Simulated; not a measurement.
# TiNi: a relaxation, part 2 of 3

The task: find the equilibrium cell of TiNi.

DFT r2SCAN, scalar-relativistic, plane waves, PAW. Earlier steps stand in the parts before.

### Step 3. A loose first relaxation

input.yaml reads:

```yaml
crystal:
  lattice:
    - [2.8840018728, 0.0, 0.0]
    - [0.0, 4.11, 0.0]
    - [-0.6573051904, 0.0, 4.618460229]
  atoms:
    - { symbol: Ti, position: [0.439, 0.75, 0.733] }
    - { symbol: Ti, position: [0.561, 0.25, 0.267] }
    - { symbol: Ni, position: [0.034, 0.75, 0.17] }
    - { symbol: Ni, position: [0.966, 0.25, 0.83] }
basis:
  ecutwfc: 500
kpoints:
  mp_grid: { grid: [8, 6, 4] }
hamiltonian:
  xc: r2scan
scf:
  occupations: { method: gaussian, width: 0.1 }
output:
  forces: true
  stress: true
  eigenvalues: true
relax:
  adjacent_minimum: "off"
  f_tol: 0.05
  max_steps: 80
  cell: { stress_tol: 0.5 }
```

Run with:

```
dft run input.yaml --threads 1 --pin off --max-ram 2560MiB --backend cpu --events-out ev --progress --plain --runs-dir out
```

What it wrote:

```text
Warning: RAYON_NUM_THREADS=1 ignored (pool sized by the plan → 1); use --threads N
Engine: dft, aarch64-unknown-linux-gnu
Pseudopotentials: kind: paw
Pseudopotential: Ti, paw, valence charge 12, recommended cutoff 500 eV (meta_gga), Ti.paw
Pseudopotential: Ni, paw, valence charge 18, recommended cutoff 500 eV (meta_gga), Ni.paw
Functional definition: r2SCAN
  parameter k0 = 0.174
  parameter k1 = 0.065
  parameter a1 = 4.9479
  exchange = r2scan_x(k0 = k0, k1 = k1, a1 = a1)
  correlation = r2scan_c
Crystal: 4 atoms, lattice volume = 54.744 Å³
Basis set: ecut = 500 eV, 1405 PW (Γ), exchange–correlation on 96×120×144 points (64 copies of the dense FFT grid, shifted against one another)
Bands: 36, of which v1, the nominal top of the filled ones, is band 30 counted from 1 (29 counted from 0)
Symmetry: 4 space group operations
Space group: P21/m (ITA 11), of the structure as read, at distance tolerance 3.8e-5 Å
k-points: 72 of 192
Non-local potential: Ti, projectors of the file, l = 0: 3, l = 1: 2, l = 2: 3, l = 3: 1
Non-local potential: Ni, projectors of the file, l = 0: 3, l = 1: 2, l = 2: 3, l = 3: 1
PAW form: soft (Blöchl's): semilocal exchange-correlation on the pseudo side does not see the compensation charge
PAW frozen core: Ti, regenerated for the run's functional (the file was generated under x = pbe(κ = 0.804, μ = 0.2195149727645171), c = pbe(β = 0.06672455060314922))
PAW frozen core: Ni, regenerated for the run's functional (the file was generated under x = pbe(κ = 0.804, μ = 0.2195149727645171), c = pbe(β = 0.06672455060314922))
PAW one-centre angular grid: Ti, 590 points (default); XC on 160 Gauss nodes
PAW one-centre angular grid: Ni, 590 points (default); XC on 160 Gauss nodes
Initial density: superposition of atomic densities (neutral atoms: chi_scale 0, normalization atom), corrected by the library's trained network
Initial wavefunctions: pseudopotential atomic-orbital guess
Functional: x = r2scan, c = r2scan; τ floored in thin density (d = 2e-4 eV/Å³)
SCF iter   1: F=—  HF=-16700.918291 eV  |F-HF|=—  |Δ(HF+E_count)|=         —  Δρ=6.10e-2  dr2=2.20e0  dr2_τ=1.37e-1  ethr=1.77e-3  ⟨swp⟩=3.8  Hψ=8010  notcnv=0
preconditioner: auto → Kerker (q_TF=auto, 2.770 Å⁻¹)  [metal: Δε(μ)=0.008 eV  Ē_g=4.324 eV  σ=0.100 eV  W_gap=0.04  n_scr=20 (ndim 8)  ℏωp=26.6 eV  f_vac=0.000  D(μ)=2.52/eV (n_scr^D=24)]
SCF iter   2: F=—  HF=-16701.320980 eV  |F-HF|=—  |Δ(HF+E_count)|=   4.03e-1  Δρ=1.25e-1  dr2=6.54e0  dr2_τ=1.05e-1  ethr=1.77e-3  ⟨swp⟩=3.0  Hψ=4849  notcnv=0  defer=77  recentre
SCF iter   3: F=—  HF=-16700.893095 eV  |F-HF|=—  |Δ(HF+E_count)|=   4.28e-1  Δρ=1.97e-2  dr2=2.61e-1  dr2_τ=8.45e-4  ethr=1.77e-3  ⟨swp⟩=3.3  Hψ=4321  notcnv=0  defer=70
SCF iter   4: F=—  HF=-16700.873175 eV  |F-HF|=—  |Δ(HF+E_count)|=   1.99e-2  Δρ=6.77e-3  dr2=1.34e-2  dr2_τ=5.77e-4  ethr=4.35e-4  ⟨swp⟩=2.1  Hψ=3526  notcnv=0  defer=61
SCF iter   5: F=—  HF=-16700.874704 eV  |F-HF|=—  |Δ(HF+E_count)|=   1.53e-3  Δρ=1.61e-3  dr2=9.76e-4  dr2_τ=7.09e-5  ethr=2.24e-5  ⟨swp⟩=2.1  Hψ=4537  notcnv=0  defer=61
SCF iter   6: F=—  HF=-16700.875178 eV  |F-HF|=—  |Δ(HF+E_count)|=   4.74e-4  Δρ=7.38e-4  dr2=3.19e-4  dr2_τ=5.39e-6  ethr=1.63e-6  ⟨swp⟩=2.0  Hψ=4341  notcnv=0  defer=61
SCF iter   7: F=—  HF=-16700.875243 eV  |F-HF|=—  |Δ(HF+E_count)|=   6.49e-5  Δρ=9.10e-4  dr2=3.77e-4  dr2_τ=2.62e-6  ethr=5.32e-7  ⟨swp⟩=1.1  Hψ=2680  notcnv=0  defer=61
SCF iter   8: F=—  HF=-16700.875225 eV  |F-HF|=—  |Δ(HF+E_count)|=   1.82e-5  Δρ=8.50e-5  dr2=3.77e-6  dr2_τ=4.27e-8  ethr=5.32e-7  ⟨swp⟩=1.8  Hψ=2708  notcnv=0  defer=61
SCF iter   9: F=—  HF=-16700.875219 eV  |F-HF|=—  |Δ(HF+E_count)|=   5.69e-6  Δρ=6.78e-5  dr2=2.07e-6  dr2_τ=1.72e-8  ethr=6.28e-9  ⟨swp⟩=2.0  Hψ=3535  notcnv=0  defer=61
SCF iter  10: F=-16700.875219 eV  HF=-16700.875219 eV  |F-HF|=4.17e-8  |Δ(HF+E_count)|=   1.10e-7  Δρ=1.05e-5  dr2=6.12e-8  dr2_τ=1.69e-9  ethr=1.67e-10  ⟨swp⟩=7.2  Hψ=11168  notcnv=0
SCF 1 converged in 10 iterations: F = -16700.875219 eV  dr2 = 6.12e-8
relax step   1: F+E_penalty+E_count = -16700.87521876 eV  Δ(F+E_penalty+E_count) = +0.000e0 eV  max|allowed force component| = 6.663e-1 eV/Å  Δτ_max = 0.0000 Å  P = -1.367 GPa  Ω = 54.744 Å³  (10 SCF iters, dr2 threshold 1.00e-7 eV, accepted)
Crystal: 4 atoms, lattice volume = 53.089 Å³
Basis set: ecut = 500 eV, 1351 PW (Γ), exchange–correlation on 96×120×144 points (64 copies of the dense FFT grid, shifted against one another)
Initial density: handed on by an earlier stage of this run
Initial wavefunctions: those handed on with the density
iter 1 solved again at ethr=3.28e-4 eV; its pass at ethr=3.10e-3 eV (dr2=1.97e-1 eV) is discarded
SCF iter   1: F=—  HF=-16700.528649 eV  |F-HF|=—  |Δ(HF+E_count)|=         —  Δρ=1.78e-2  dr2=1.98e-1  dr2_τ=7.07e-1  ethr=3.28e-4  ⟨swp⟩=1.1  Hψ=12559  notcnv=0
preconditioner: auto → Kerker (q_TF=auto, 2.785 Å⁻¹)  [metal: Δε(μ)=0.020 eV  Ē_g=3.992 eV  σ=0.100 eV  W_gap=0.11  n_scr=20 (ndim 8)  ℏωp=27.0 eV  f_vac=0.000  D(μ)=1.43/eV (n_scr^D=8)]
SCF iter   2: F=—  HF=-16700.948872 eV  |F-HF|=—  |Δ(HF+E_count)|=   4.20e-1  Δρ=2.93e-2  dr2=3.24e-1  dr2_τ=4.51e-3  ethr=3.28e-4  ⟨swp⟩=2.5  Hψ=4689  notcnv=0  defer=1
SCF iter   3: F=—  HF=-16700.924350 eV  |F-HF|=—  |Δ(HF+E_count)|=   2.45e-2  Δρ=9.12e-3  dr2=4.12e-2  dr2_τ=5.22e-4  ethr=3.28e-4  ⟨swp⟩=2.1  Hψ=3570  notcnv=0  defer=36
SCF iter   4: F=—  HF=-16700.918691 eV  |F-HF|=—  |Δ(HF+E_count)|=   5.66e-3  Δρ=4.05e-3  dr2=7.66e-3  dr2_τ=2.78e-4  ethr=6.87e-5  ⟨swp⟩=2.0  Hψ=4256  notcnv=0  defer=47
SCF iter   5: F=—  HF=-16700.918004 eV  |F-HF|=—  |Δ(HF+E_count)|=   6.87e-4  Δρ=1.57e-3  dr2=1.11e-3  dr2_τ=2.23e-5  ethr=1.28e-5  ⟨swp⟩=2.3  Hψ=4018  notcnv=0  defer=47
SCF iter   6: F=—  HF=-16700.917950 eV  |F-HF|=—  |Δ(HF+E_count)|=   5.45e-5  Δρ=5.30e-4  dr2=1.04e-4  dr2_τ=2.43e-6  ethr=1.86e-6  ⟨swp⟩=2.1  Hψ=3657  notcnv=0  defer=47
SCF iter   7: F=—  HF=-16700.917959 eV  |F-HF|=—  |Δ(HF+E_count)|=   9.90e-6  Δρ=4.27e-4  dr2=7.15e-5  dr2_τ=6.10e-7  ethr=1.73e-7  ⟨swp⟩=1.1  Hψ=2567  notcnv=0  defer=47
SCF iter   8: F=—  HF=-16700.917955 eV  |F-HF|=—  |Δ(HF+E_count)|=   4.77e-6  Δρ=1.27e-4  dr2=6.73e-6  dr2_τ=1.34e-7  ethr=1.19e-7  ⟨swp⟩=2.0  Hψ=3182  notcnv=0  defer=47
SCF iter   9: F=—  HF=-16700.917955 eV  |F-HF|=—  |Δ(HF+E_count)|=   2.22e-7  Δρ=6.38e-5  dr2=1.83e-6  dr2_τ=3.34e-8  ethr=1.12e-8  ⟨swp⟩=1.4  Hψ=2636  notcnv=0  defer=47
SCF iter  10: F=-16700.917955 eV  HF=-16700.917955 eV  |F-HF|=1.31e-7  |Δ(HF+E_count)|=   1.43e-8  Δρ=1.83e-5  dr2=1.76e-7  dr2_τ=4.48e-9  ethr=6.67e-10  ⟨swp⟩=6.4  Hψ=11845  notcnv=0
SCF 2 converged in 10 iterations: F = -16700.917955 eV  dr2 = 1.76e-7
relax step   2: F+E_penalty+E_count = -16700.91795480 eV  Δ(F+E_penalty+E_count) = -4.274e-2 eV  max|allowed force component| = 2.671e-1 eV/Å  Δτ_max = 0.0756 Å  P = +1.712 GPa  Ω = 53.089 Å³  energy of the carried Pulay correction = +1.388e-3 eV  (10 SCF iters, dr2 threshold 4.00e-7 eV, accepted)
Crystal: 4 atoms, lattice volume = 53.639 Å³
Basis set: ecut = 500 eV, 1365 PW (Γ), exchange–correlation on 96×120×144 points (64 copies of the dense FFT grid, shifted against one another)
iter 1 solved again at ethr=1.34e-5 eV; its pass at ethr=3.10e-3 eV (dr2=8.06e-3 eV) is discarded
SCF iter   1: F=—  HF=-16700.854898 eV  |F-HF|=—  |Δ(HF+E_count)|=         —  Δρ=5.23e-3  dr2=7.78e-3  dr2_τ=1.45e-1  ethr=1.34e-5  ⟨swp⟩=2.0  Hψ=13295  notcnv=0
preconditioner: auto → Kerker (q_TF=auto, 2.780 Å⁻¹)  [metal: Δε(μ)=0.065 eV  Ē_g=4.009 eV  σ=0.100 eV  W_gap=0.35  n_scr=20 (ndim 8)  ℏωp=26.8 eV  f_vac=0.000  D(μ)=1.25/eV (n_scr^D=4)]
SCF iter   2: F=—  HF=-16700.941774 eV  |F-HF|=—  |Δ(HF+E_count)|=   8.69e-2  Δρ=8.26e-3  dr2=2.66e-2  dr2_τ=3.07e-4  ethr=1.30e-5  ⟨swp⟩=2.0  Hψ=5183  notcnv=0  recentre
SCF iter   3: F=—  HF=-16700.939724 eV  |F-HF|=—  |Δ(HF+E_count)|=   2.05e-3  Δρ=2.50e-3  dr2=1.47e-3  dr2_τ=9.67e-5  ethr=1.30e-5  ⟨swp⟩=2.0  Hψ=3697  notcnv=0
SCF iter   4: F=—  HF=-16700.940124 eV  |F-HF|=—  |Δ(HF+E_count)|=   4.00e-4  Δρ=1.18e-3  dr2=2.98e-4  dr2_τ=4.26e-5  ethr=2.44e-6  ⟨swp⟩=1.0  Hψ=2592  notcnv=0
SCF iter   5: F=—  HF=-16700.940320 eV  |F-HF|=—  |Δ(HF+E_count)|=   1.97e-4  Δρ=3.98e-4  dr2=6.49e-5  dr2_τ=1.55e-6  ethr=4.97e-7  ⟨swp⟩=2.0  Hψ=4048  notcnv=0
SCF iter   6: F=—  HF=-16700.940325 eV  |F-HF|=—  |Δ(HF+E_count)|=   4.49e-6  Δρ=8.72e-5  dr2=2.56e-6  dr2_τ=1.49e-7  ethr=1.08e-7  ⟨swp⟩=1.9  Hψ=3694  notcnv=0
SCF iter   7: F=—  HF=-16700.940326 eV  |F-HF|=—  |Δ(HF+E_count)|=   1.14e-6  Δρ=7.75e-5  dr2=2.30e-6  dr2_τ=1.81e-8  ethr=4.27e-9  ⟨swp⟩=2.0  Hψ=4262  notcnv=0
SCF iter   8: F=-16700.940326 eV  HF=-16700.940326 eV  |F-HF|=2.17e-8  |Δ(HF+E_count)|=   1.10e-7  Δρ=1.65e-5  dr2=7.85e-8  dr2_τ=1.41e-9  ethr=6.67e-10  ⟨swp⟩=4.0  Hψ=10182  notcnv=0
SCF 3 converged in 8 iterations: F = -16700.940326 eV  dr2 = 7.85e-8
relax step   3: F+E_penalty+E_count = -16700.94032579 eV  Δ(F+E_penalty+E_count) = -2.237e-2 eV  max|allowed force component| = 1.453e-1 eV/Å  Δτ_max = 0.0327 Å  P = +0.147 GPa  Ω = 53.639 Å³  energy of the carried Pulay correction = +9.219e-4 eV  (8 SCF iters, dr2 threshold 4.00e-7 eV, accepted)
[... 13 lines left out ...]
relax step   4: F+E_penalty+E_count = -16700.95315245 eV  Δ(F+E_penalty+E_count) = -1.283e-2 eV  max|allowed force component| = 1.193e-1 eV/Å  Δτ_max = 0.0633 Å  P = +2.258 GPa  Ω = 53.165 Å³  energy of the carried Pulay correction = +1.323e-3 eV  (8 SCF iters, dr2 threshold 4.00e-7 eV, accepted)
[... 13 lines left out ...]
relax step   5: F+E_penalty+E_count = -16700.96205031 eV  Δ(F+E_penalty+E_count) = -8.898e-3 eV  max|allowed force component| = 6.279e-2 eV/Å  Δτ_max = 0.0338 Å  P = -0.106 GPa  Ω = 53.888 Å³  energy of the carried Pulay correction = +7.123e-4 eV  (8 SCF iters, dr2 threshold 4.00e-7 eV, accepted)
[... 11 lines left out ...]
relax step   6: F+E_penalty+E_count = -16700.96272035 eV  Δ(F+E_penalty+E_count) = -6.700e-4 eV  max|allowed force component| = 3.541e-2 eV/Å  Δτ_max = 0.0043 Å  P = -0.121 GPa  Ω = 53.924 Å³  energy of the carried Pulay correction = +6.821e-4 eV  (7 SCF iters, dr2 threshold 2.46e-7 eV, accepted)
Initial wavefunctions: pseudopotential atomic-orbital guess (no wavefunctions were taken with the density)
iter 1 solved again at ethr=3.85e-8 eV; its pass at ethr=3.10e-3 eV (dr2=2.31e-5 eV) is discarded
SCF iter   1: F=—  HF=-16700.962296 eV  |F-HF|=—  |Δ(HF+E_count)|=         —  Δρ=1.63e-4  dr2=9.97e-7  dr2_τ=7.97e-6  ethr=3.85e-8  ⟨swp⟩=3.9  Hψ=16145  notcnv=0
preconditioner: auto → Kerker (q_TF=auto, 2.777 Å⁻¹)  [metal: Δε(μ)=0.012 eV  Ē_g=4.021 eV  σ=0.100 eV  W_gap=0.07  n_scr=18 (ndim 8)  ℏωp=26.8 eV  f_vac=0.000  D(μ)=1.74/eV (n_scr^D=12)]
SCF iter   2: F=—  HF=-16700.962334 eV  |F-HF|=—  |Δ(HF+E_count)|=   3.77e-5  Δρ=1.23e-4  dr2=3.41e-6  dr2_τ=9.10e-7  ethr=1.66e-9  ⟨swp⟩=2.0  Hψ=4623  notcnv=0
SCF iter   3: F=—  HF=-16700.962343 eV  |F-HF|=—  |Δ(HF+E_count)|=   8.95e-6  Δρ=1.34e-4  dr2=6.93e-6  dr2_τ=3.88e-7  ethr=1.66e-9  ⟨swp⟩=2.0  Hψ=4660  notcnv=0
SCF iter   4: F=—  HF=-16700.962346 eV  |F-HF|=—  |Δ(HF+E_count)|=   3.32e-6  Δρ=1.11e-5  dr2=3.79e-8  dr2_τ=4.40e-9  ethr=1.66e-9  ⟨swp⟩=2.0  Hψ=3605  notcnv=0
SCF iter   5: F=—  HF=-16700.962346 eV  |F-HF|=—  |Δ(HF+E_count)|=   2.93e-8  Δρ=4.89e-6  dr2=7.31e-9  dr2_τ=1.08e-9  ethr=6.32e-11  ⟨swp⟩=2.0  Hψ=3645  notcnv=0
SCF iter   6: F=-16700.962346 eV  HF=-16700.962346 eV  |F-HF|=3.57e-10  |Δ(HF+E_count)|=   7.47e-9  Δρ=1.82e-6  dr2=1.51e-9  dr2_τ=1.04e-10  ethr=6.67e-12  ⟨swp⟩=5.0  Hψ=9566  notcnv=0
SCF 7 converged in 6 iterations: F = -16700.962346 eV  dr2 = 1.51e-9
relax step   7: F+E_penalty+E_count = -16700.96234609 eV  Δ(F+E_penalty+E_count) = +3.743e-4 eV  max|allowed force component| = 3.551e-2 eV/Å  Δτ_max = 0.0000 Å  P = -0.134 GPa  Ω = 53.924 Å³  stress off target by 2.83e-1 GPa  SCF on the basis re-selected at this cell (its energy is not comparable with the rows above)  (6 SCF iters)
basis re-selected at this cell: Δ(F+E_penalty+E_count) = +3.743e-4 eV, ΔP = -0.013 GPa vs the last step (what re-selecting the basis moved, of the pressure what is left beyond the Pulay correction that the steps carried, after the strain that the cell walked since its last selection, with what the two solves' SCF thresholds leave and, on support functions, any second-order correction that the steps lacked; it is no measure of the basis error at this ecutwfc). This SCF's stress stands 2.83e-1 GPa from its target on what of the cell is left free (relax.cell.stress_tol is 5.00e-1 GPa) and its largest allowed force component is 3.55e-2 eV/Å (relax.f_tol is 5.00e-2 eV/Å): within both
SCF converged after 6 iterations
Free energy (F): -16700.962346 eV
Harris-Foulkes:  -16700.962346 eV  (|F-HF|=3.57e-10)
Internal energy: -16700.953631 eV  (E = F + TS)
E sigma→0 (E₀):  -16700.957989 eV
Entropy (-TS):   -0.008715 eV (-2.179 meV/atom)
Fermi energy:    16.105170 eV
--- Per-component energies (eV) ---
  E_band       = -985.526009
  E_kinetic    = 1112.927566
  E_local      = -9465.220257  (includes V_loc(G=0)·N_el)
  E_nonlocal   = 1285.415163
  E_hartree    = 4010.485191
  E_xc         = -346.118894
  E_vxc        = -504.465588  (∫ρ·V_xc dr)
  E_paw        = -5396.159884  (= ΣΔE_a)
  E_vpaw       = -1471.648123  (= ΣTr[D̂ρ^β])
  E_aug_tail   = 0.000636  (compensation charges beyond the density's cutoff)
  E_vtau       = 36.497684  (kinetic-family band-sum trace: ∫τ·v_τ [+ j·A + Jᵃ·Aᵃ] dr)
  E_ewald      = -7901.176100
  E_core_change = -1.107051  (= ΣΔE_core)
  E_smearing   = -0.008715  (= −TS)
  E_closure    = 0.000000  (closes the sum)
  Σ components = -16700.962346   (vs F -16700.962346, Δ=0.00e0)
--- Forces (eV/Å), atoms counted from 1 ---
  atom   1  Ti     0.01266551    -0.00000000     0.01725180
  atom   2  Ti    -0.01266551     0.00000000    -0.01725180
  atom   3  Ni    -0.00036781     0.00000000    -0.03551228
  atom   4  Ni     0.00036781    -0.00000000     0.03551228
  max |Σ_I F_I| component: 6.94e-18 eV/Å
--- Stress (GPa, compression-positive) ---
       -0.069456      -0.000000      -0.193512
       -0.000000      -0.226571      -0.000000
       -0.193513      -0.000000      -0.107151
  P = ⅓ Tr σ = -0.1344 GPa (-1.344 kbar)
--- Band table (eV; the first three rows and the last of 72) ---
  k-point 0: bands = ["-91.1620", "-91.1540", "-50.1482", "-50.0970", "-50.0635", "-50.0358", "-50.0165", "-50.0100", "-43.3677", "-43.3259", "-18.6284", "-18.6011", "-18.4758", "-18.4121", "-18.3740", "-18.3578", "7.9217", "11.7660", "12.0693", "12.2655", "12.4069", "13.3618", "13.7086", "13.8645", "13.9395", "14.3276", "14.3763", "14.4485", "15.4275", "16.3894", "16.6403", "16.6847", "17.5689", "18.1834", "18.2935", "18.5929"]
  k-point 1: bands = ["-91.1620", "-91.1541", "-50.1481", "-50.0971", "-50.0633", "-50.0363", "-50.0166", "-50.0100", "-43.3630", "-43.3294", "-18.6146", "-18.5802", "-18.4901", "-18.4413", "-18.3763", "-18.3541", "8.4206", "11.4324", "12.0511", "12.3460", "12.4772", "13.3237", "13.4044", "13.8229", "13.9743", "14.1832", "14.1927", "14.3726", "15.3413", "16.3620", "16.4785", "16.7741", "17.0134", "18.2132", "18.2714", "18.5605"]
  k-point 2: bands = ["-91.1620", "-91.1541", "-50.1480", "-50.0972", "-50.0631", "-50.0369", "-50.0168", "-50.0100", "-43.3569", "-43.3344", "-18.5966", "-18.5429", "-18.5086", "-18.4867", "-18.3782", "-18.3513", "9.4279", "10.2757", "12.1577", "12.4247", "12.8092", "13.1914", "13.2882", "13.7270", "13.7707", "14.0078", "14.1881", "14.2875", "15.2925", "16.2510", "16.3858", "16.8529", "16.9178", "17.6905", "18.3608", "18.6909"]
  k-point 71: bands = ["-91.1566", "-91.1566", "-50.1278", "-50.1278", "-50.0447", "-50.0447", "-50.0317", "-50.0317", "-43.3012", "-43.3012", "-18.7596", "-18.7596", "-18.5584", "-18.5584", "-18.4119", "-18.4119", "11.7196", "11.7196", "12.1749", "12.1749", "13.2108", "13.2108", "13.3477", "13.3477", "14.4050", "14.4050", "15.3414", "15.3414", "15.9836", "15.9836", "16.3588", "16.3588", "16.8423", "16.8423", "18.6222", "18.6222"]
--- Relaxed structure (6 steps of the walk, 6 accepted, 1 SCFs on fresh bases) ---
  F+E_penalty+E_count = -16700.96234609 eV   max|allowed force component| = 3.551e-2 eV/Å   (the final SCF, on the basis selected at the relaxed cell)
  cell:  # Å, volume = 53.9240 Å³
    - [2.8882740331576846, 0.0, -0.08445889495722549]
    - [0.0, 4.013567621072986, 0.0]
    - [-0.793531925974595, 0.0, 4.67492301374074]
  atoms:
    - { symbol: Ti, position: [0.3911632535878675, 0.75, 0.7157066541927594] }
    - { symbol: Ti, position: [0.6088367464121326, 0.24999999999999997, 0.28429334580724047] }
    - { symbol: Ni, position: [0.05886530394968391, 0.75, 0.17143977572313146] }
    - { symbol: Ni, position: [0.9411346960503162, 0.24999999999999997, 0.8285602242768684] }
```

Run time: 4.4 min. Hardware: 1 thread of Arm Neoverse N1, shared host; peak memory 0.56 GiB.

Relaxation path:

```csv
step,E - E(step 1) (eV/cell),largest force component (eV/Å),pressure (GPa),volume (Å³)
1,0.0000,0.6663,-1.37,54.74
2,-0.0427,0.2671,1.71,53.09
3,-0.0651,0.1453,0.15,53.64
4,-0.0779,0.1193,2.26,53.17
5,-0.0868,0.0628,-0.11,53.89
6,-0.0875,0.0354,-0.12,53.92
7,-0.0871,0.0355,-0.13,53.92
```

Step 1 is the start. Step 7 repeats the geometry before it on a plane-wave basis chosen anew for that cell, so its energy need not be comparable with the rows above.

|  | before | after | change |
| --- | --- | --- | --- |
| a (Å) | 2.884 | 2.890 | +0.2 % |
| b (Å) | 4.110 | 4.014 | -2.3 % |
| c (Å) | 4.665 | 4.742 | +1.6 % |
| β (°) | 98.10 | 101.31 | +3.3 % |
| volume (Å³/atom) | 13.69 | 13.48 | -1.5 % |
| shortest distance (Å) | 2.473 | 2.505 | +1.3 % |
| space group (0.01 Å) | P2_1/m | P2_1/m | same |

The run keeps the 4 symmetry operations of the start, so it could not have lowered the symmetry.

(Part 2 of 3 ends here.)
